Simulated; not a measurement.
# Cr3As (Fm-3m): notebook

One crystal, Cr3As, is run at these levels: PBE; tasks: single point.

Everything below comes from runs of the program. Logs are shortened: lines on timing, memory, paths and dates and some standing lists are left out, and cuts for length are marked.

## 1. The crystal as given

The structure is cubic, space group Fm-3m (No. 225). The conventional cell has a = 5.775 Å, b = 5.775 Å, c = 5.775 Å, α = 90.00°, β = 90.00°, γ = 90.00°. As (site symmetry m-3m) has 8 Cr at 2.50 Å as nearest neighbours. Around Cr (site symmetry m-3m) lie 8 Cr at 2.50 Å. Cr (site symmetry -43m) has 4 As at 2.50 Å and 4 Cr at 2.50 Å as nearest neighbours.

The cell comes from a database or a generator and needn't be the stable form of this composition.

## 2. Single point, PBE, collinear spin, ferromagnetic start

input.yaml

```yaml
crystal:
  lattice:
    - [0.0, 2.88728, 2.88728]
    - [2.88728, 0.0, 2.88728]
    - [2.88728, 2.88728, 0.0]
  atoms:
    - { symbol: As, position: [0.0, 0.0, 0.0] }
    - { symbol: Cr, position: [0.5, 0.5, 0.5], spin: 0.7333333333 }
    - { symbol: Cr, position: [0.75, 0.75, 0.75], spin: 0.7333333333 }
    - { symbol: Cr, position: [0.25, 0.25, 0.25], spin: 0.7333333333 }
hamiltonian:
  xc: pbe
  pseudopotentials: { kind: paw }
magnetization:
  spin_polarized: true
  initial_magnetization: 2.2
  spin_locking: { lock_magnetization: hard }
kpoints:
  mp_grid: { grid: [7, 7, 7] }
scf:
  occupations: { method: fermi_dirac, width: 0.05 }
  lower_state_search: "off"
output:
  forces: true
  stress: true
  eigenvalues: true
  write_density: true
  write_potential: true
  elf: true
  volumetric_format: npy
```

Potentials or basis: built-in PAW.

On the command line:

```bash
> dft run input.yaml --threads 2 --pin off --max-ram 5632MiB --backend cpu --events-out ev --progress --plain --runs-dir out
```

The log of the run:

```text
Warning: output.stress: scf.convergence.dr2_threshold = 1e-7 eV (the SCF's general default) is looser than the 4e-10 eV advised for a printed stress (1e-10 eV for each atom of the cell: 4). What an SCF threshold leaves in a stress goes as its square root, and in the free energy as the threshold itself, and one threshold admits the most on a small cell: of the crystals measured, under no hybrid functional and no lock of the moments, on runs that ended without the residual-converged pass, on stresses that held no estimate of that error, the worst erred by over 100 MPa in a component at 1e-7 eV an atom and by under 5 at 1e-10. Set scf.convergence.dr2_threshold to 4e-10 eV or tighter. The threshold is an SCF's pass mark: one that does not reach it within its budget of iterations ends unconverged, or closes short of it on a stop that the run arms, and scf.convergence.dr2_threshold's page says what that costs each kind of run
Warning: RAYON_NUM_THREADS=2 ignored (pool sized by the plan → 2); use --threads N
Engine: dft, aarch64-unknown-linux-gnu
Pseudopotentials: kind: paw
Pseudopotential: As, paw, valence charge 15, recommended cutoff 420 eV (normal), As.paw
Pseudopotential: Cr, paw, valence charge 14, recommended cutoff 420 eV (normal), Cr.paw
Functional definition: PBE
  parameter kappa = 0.804
  parameter beta = 0.06672455060314922
  exchange = pbe_x(kappa = kappa, mu = beta*pi^2/3)
  correlation = pbe_c(beta = beta)
Crystal: 4 atoms, lattice volume = 48.139 Å³
Basis set: ecut = 420 eV, 941 PW (Γ), exchange–correlation on 60×60×60 points (8 copies of the dense FFT grid, shifted against one another)
Bands: 36, of which v1, the nominal top of the filled ones, is band 29 counted from 1 (28 counted from 0)
Symmetry: 48 space group operations
Space group: Fm-3m (ITA 225), of the structure as read, at distance tolerance 3.6e-5 Å
Magnetic group: BNS 225.116 (UNI 1618), of the structure as read, at distance tolerance 3.6e-5 Å
k-points: 20 of 343
Non-local potential: As, projectors of the file, l = 0: 2, l = 1: 2, l = 2: 3, l = 3: 1
Non-local potential: Cr, projectors of the file, l = 0: 3, l = 1: 2, l = 2: 3, l = 3: 1
PAW form: soft (Blöchl's): semilocal exchange-correlation on the pseudo side does not see the compensation charge
PAW one-centre angular grid: As, 590 points (default); XC on 64 Gauss nodes
PAW one-centre angular grid: Cr, 590 points (default); XC on 64 Gauss nodes
Initial density: superposition of atomic densities (chi_scale 0.1, normalization cell, long waves kept (reshape's long-wave potential 0.00 eV rms))
Starting moments: Σ|m| = 2.2 μB on 3 of 4 sites
Initial wavefunctions: pseudopotential atomic-orbital guess
Functional: x = pbe(κ = 0.804, μ = 0.2195149727645171), c = pbe(β = 0.06672455060314922)
SCF iter   1: F=—  HF=-14990.628757 eV  |F-HF|=—  |Δ(HF+E_count)|=         —  Δρ=7.88e-2 (↑7.88e-2 ↓6.13e-2)  dr2=7.71e0  dr2_m=9.12e-2  M=2.200 μB ∫|m|=2.204 μB  β_m=0.30  ethr=3.10e-3  ⟨swp⟩=4.5  Hψ=4568  notcnv=0
preconditioner: auto → Kerker (q_TF=auto, 2.806 Å⁻¹)  [metal: Δε(μ)=0.021 eV  Ē_g=5.945 eV  σ=0.050 eV  W_gap=0.10  n_scr=14 (ndim 8)  ℏωp=25.7 eV  f_vac=0.000  D(μ)=4.86/eV (n_scr^D=58)]
spin=Collinear: Kerker preconditioning applied to the charge; magnetization (m = ρ↑ − ρ↓) channel mixes plain (no charge-response kernel on spin).
SCF iter   2: F=—  HF=-14989.276864 eV  |F-HF|=—  |Δ(HF+E_count)|=    1.35e0  Δρ=4.31e-2 (↑4.31e-2 ↓3.44e-2)  dr2=2.28e0  dr2_m=5.17e-2  M=2.200 μB ∫|m|=2.206 μB  β_m=0.41  ethr=3.10e-3  ⟨swp⟩=2.2  Hψ=2807  notcnv=0  defer=31
[... 16 lines left out ...]
Magnetization: 2.2000 μB (29.6000 up, 27.4000 down)
Absolute magnetization: 2.4154 μB (∫|ρ↑−ρ↓|, with the PAW one-centre terms)
Spin contamination: 0.0626 ħ² per cell (⟨S²⟩ above its minimum at these occupations)
Per-site moments (μB) at R_I (Å): [(-0.0045428494613691485, 1.0314388539834778), (0.15182419782447598, 1.0314388539834778), (0.9195370798645846, 1.0314388539834778), (0.9195370798645847, 1.0314388539834778)]
Free energy (F): -14988.767063 eV
Harris-Foulkes:  -14988.767063 eV  (|F-HF|=3.01e-9)
Internal energy: -14988.726284 eV  (E = F + TS)
E sigma→0 (E₀):  -14988.746674 eV
Entropy (-TS):   -0.040779 eV (-10.195 meV/atom)
Fermi energy:    19.664020 (↑ 19.750269, ↓ 19.577771) eV
--- Per-component energies (eV) ---
  E_band       = -529.614271
  E_kinetic    = 1144.007500
  E_local      = -4674.914656  (includes V_loc(G=0)·N_el)
  E_nonlocal   = -426.429516
  E_hartree    = 2272.671565
  E_xc         = -501.121735
  E_vxc        = -617.977087  (∫ρ·V_xc dr)
  E_paw        = -5428.388824  (= ΣΔE_a)
  E_vpaw       = -499.643760  (= ΣTr[D̂ρ^β])
  E_aug_tail   = 0.001113  (compensation charges beyond the density's cutoff)
  E_ewald      = -7374.551731
  E_smearing   = -0.040779  (= −TS)
  E_closure    = -0.000000  (closes the sum)
  Σ components = -14988.767063   (vs F -14988.767063, Δ=0.00e0)
--- Forces (eV/Å), atoms counted from 1 ---
  atom   1  As    -0.00000000     0.00000000     0.00000000
  atom   2  Cr     0.00000000     0.00000000    -0.00000000
  atom   3  Cr     0.00000000    -0.00000000     0.00000000
  atom   4  Cr     0.00000000    -0.00000000    -0.00000000
  max |Σ_I F_I| component: 4.63e-18 eV/Å
--- Stress (GPa, compression-positive) ---
        2.398878      -0.000000       0.000000
       -0.000000       2.398878      -0.000000
       -0.000000      -0.000000       2.398878
  P = ⅓ Tr σ = 2.3989 GPa (23.989 kbar)
--- Band table (eV; the first three rows and the last of 40) ---
  k-point 0 ↑: bands = ["-52.2750", "-52.1490", "-52.0480", "-23.7210", "-23.7210", "-23.7210", "-23.6419", "-23.6419", "-23.6419", "-23.3164", "-23.3164", "-23.3164", "-16.9051", "-16.9051", "-16.9051", "-16.8898", "-16.8898", "5.7884", "14.5030", "14.5030", "14.5030", "15.8570", "15.8570", "17.8185", "17.8185", "17.8185", "19.8810", "20.0263", "20.0263", "20.0263", "20.5480", "20.5480", "21.0115", "21.0115", "22.7550", "22.7550"]
  k-point 1 ↑: bands = ["-52.2660", "-52.1511", "-52.0550", "-23.7553", "-23.7437", "-23.7437", "-23.6224", "-23.6224", "-23.5894", "-23.3366", "-23.3133", "-23.3133", "-16.9061", "-16.9053", "-16.9053", "-16.8896", "-16.8896", "5.9852", "14.0471", "14.4259", "14.4259", "16.1676", "16.1676", "17.6604", "17.7577", "17.7577", "19.4837", "19.7345", "19.7345", "20.4956", "20.4956", "20.5252", "21.0093", "21.0093", "22.9224", "22.9224"]
  k-point 2 ↑: bands = ["-52.2422", "-52.1573", "-52.0728", "-23.7775", "-23.7775", "-23.7720", "-23.5963", "-23.5963", "-23.5495", "-23.3642", "-23.3060", "-23.3060", "-16.9085", "-16.9058", "-16.9058", "-16.8890", "-16.8890", "6.4810", "13.1347", "14.3495", "14.3495", "16.8142", "16.8142", "17.2425", "17.6657", "17.6657", "19.0635", "19.1932", "19.1932", "20.4004", "20.4004", "20.8198", "20.8198", "21.6601", "22.0694", "23.2086"]
  k-point 19 ↓: bands = ["-51.9482", "-51.2028", "-51.2006", "-23.4584", "-23.4161", "-23.3909", "-22.7118", "-22.6009", "-22.5746", "-22.5717", "-22.5468", "-22.5354", "-16.9069", "-16.9062", "-16.9040", "-16.8935", "-16.8930", "7.3219", "13.4581", "13.6607", "14.8484", "16.6534", "17.6112", "17.6263", "18.0830", "18.9041", "19.0691", "19.1081", "20.0563", "20.2805", "20.4269", "20.8388", "21.0280", "21.7736", "21.7833", "22.0150"]
```

v_z.tsv:

```text
# z_ang	v_es[eV]	v_tot_up[eV]	v_tot_dn[eV]
# format = dft-planar-average/11
# xc	pbe
# density_cutoff_ev	1680
# datasets	As=:simpson_from_first_knot:soft	Cr=:simpson_from_first_knot:soft
# lattice	0.000000000	2.887280000	2.887280000
# lattice	2.887280000	0.000000000	2.887280000
# lattice	2.887280000	2.887280000	0.000000000
# sites	4
# site	33	0.000000000	0.000000000	0.000000000
# site	24	2.887280000	2.887280000	2.887280000
# site	24	4.330920000	4.330920000	4.330920000
# site	24	1.443640000	1.443640000	1.443640000
0.000000	1.394957e1	1.344943e0	1.605733e0
0.136108	1.360080e1	9.392732e-1	1.189150e0
0.272215	1.269540e1	-9.732965e-2	1.181852e-1
0.408323	1.158713e1	-1.350521e0	-1.176805e0
0.544431	1.059569e1	-2.468966e0	-2.315750e0
0.680538	9.921356e0	-3.236179e0	-3.080618e0
[... 22 lines left out ...]
3.811015	1.269540e1	-9.732965e-2	1.181852e-1
3.947123	1.360080e1	9.392732e-1	1.189150e0
```

Run time: 3.2 s. Hardware: 2 threads of Arm Neoverse V2, shared host; peak memory 0.35 GiB.

What came out:

| Quantity | Value |
| --- | --- |
| Free energy | -14988.7671 eV |
| Pressure | 2.4 GPa |
| Net moment | 2.20 μB per cell |
| Absolute moment | 2.42 μB per cell |
| Site moments | As -0.00; Cr +0.15, +0.92 μB |

Caveat: the total moment is fixed, so each spin has its own Fermi level; only a ferromagnetic start was run, and an antiferromagnetic order may lie lower in energy; the thresholds are loose for stress.

## 3. Single point, PBE, collinear spin, ferromagnetic start

input.yaml

```yaml
crystal:
  lattice:
    - [0.0, 2.88728, 2.88728]
    - [2.88728, 0.0, 2.88728]
    - [2.88728, 2.88728, 0.0]
  atoms:
    - { symbol: As, position: [0.0, 0.0, 0.0] }
    - { symbol: Cr, position: [0.5, 0.5, 0.5], spin: 1.5 }
    - { symbol: Cr, position: [0.75, 0.75, 0.75], spin: 1.5 }
    - { symbol: Cr, position: [0.25, 0.25, 0.25], spin: 1.5 }
hamiltonian:
  xc: pbe
  pseudopotentials: { kind: paw }
magnetization:
  spin_polarized: true
  initial_magnetization: 4.5
  spin_locking: { lock_magnetization: hard }
kpoints:
  mp_grid: { grid: [7, 7, 7] }
scf:
  occupations: { method: fermi_dirac, width: 0.05 }
  lower_state_search: "off"
output:
  forces: true
  stress: true
  eigenvalues: true
```

Potentials or basis: built-in PAW.

On the command line:

```bash
> dft run input.yaml --threads 2 --pin off --max-ram 5632MiB --backend cpu --events-out ev --progress --plain --runs-dir out
```

Wall time 2.4 s (2 threads of Arm Neoverse V2, shared host); peak memory 0.35 GiB.

Results (log left out):

```
Free energy     : -14988.2388 eV
Pressure        : 10.9 GPa
Net moment      : 4.50 μB per cell
Absolute moment : 4.54 μB per cell
Site moments    : As +0.01; Cr +1.21, +1.40 μB
```

Caveat: the total moment is fixed, so each spin has its own Fermi level; only a ferromagnetic start was run, and an antiferromagnetic order may lie lower in energy; the thresholds are loose for stress.

(Continued in part 2 of 2.)
